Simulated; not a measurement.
CoMo:

```xyz
2
Lattice="2.6949 0.0000 0.0000 -1.3475 2.3339 0.0000 0.0000 0.0000 4.1836" Properties=species:S:1:pos:R:3 pbc="T T T"
Mo    0.0000    1.5559    0.0000
Co    1.3475    0.7780    2.0918
```

The cell comes from a database or a generator and needn't be the stable form of this composition.

- Program: an electronic-structure code
- Task: relaxation of cell and atoms
- Functional: PBE
- Dispersion: D4
- Potentials or basis: built-in PAW
- Cutoff: 420 eV (not typed: the program's choice for these potentials)
- k mesh: 11 × 11 × 7
- Occupations: fermi-dirac, width 0.05 eV
- Spin: collinear spin, ferromagnetic start
- Starting moments: [1.0, 2.0] μB

At the start: volume 13.16 Å³/atom.

Q: How do energy, volume and symmetry change on relaxing?

A: It ends after 5 steps and the volume is 12.95 Å³/atom (-1.5 %); space group P-6m2 (No. 187, to 0.05 Å); moment 0.54 μB per cell.

Step by step:
```
step  energy change (eV)  largest force (eV/Å)  volume (Å³)
   1              0.0000                0.0000        26.31
   2             -0.0056                0.0000        25.73
   3             -0.0065                0.0000        25.91
   4             -0.0065                0.0000        25.91
   5             -0.0063                0.0000        25.91
```

Final structure:
```
Mo Co
1.0
     2.67267    0.00000    0.00000
    -1.33633    2.31460    0.00000
     0.00000    0.00000    4.18781
Mo Co
1 1
Cartesian
  0.0000 1.5431 0.0000
  1.3363 0.7715 2.0939
```

Caveat: the plane-wave basis is chosen anew once the cell has moved, so the energies of steps on either side of that aren't comparable; pairwise dispersion overbinds metals, which lowers pressure and volume.

Run time: the PBE+D4 cell relaxation behind this (2 atoms in its input) took 52 s (wall time) on 2 threads of Intel Xeon at 2.5 GHz (Skylake/Cascade Lake), with a peak memory of 0.42 GiB. Command: `dft run input.yaml --threads 2 --pin off --max-ram 5632MiB --backend cpu --events-out ev --progress --plain --runs-dir out`. The host was shared with other jobs. The program was a development build.
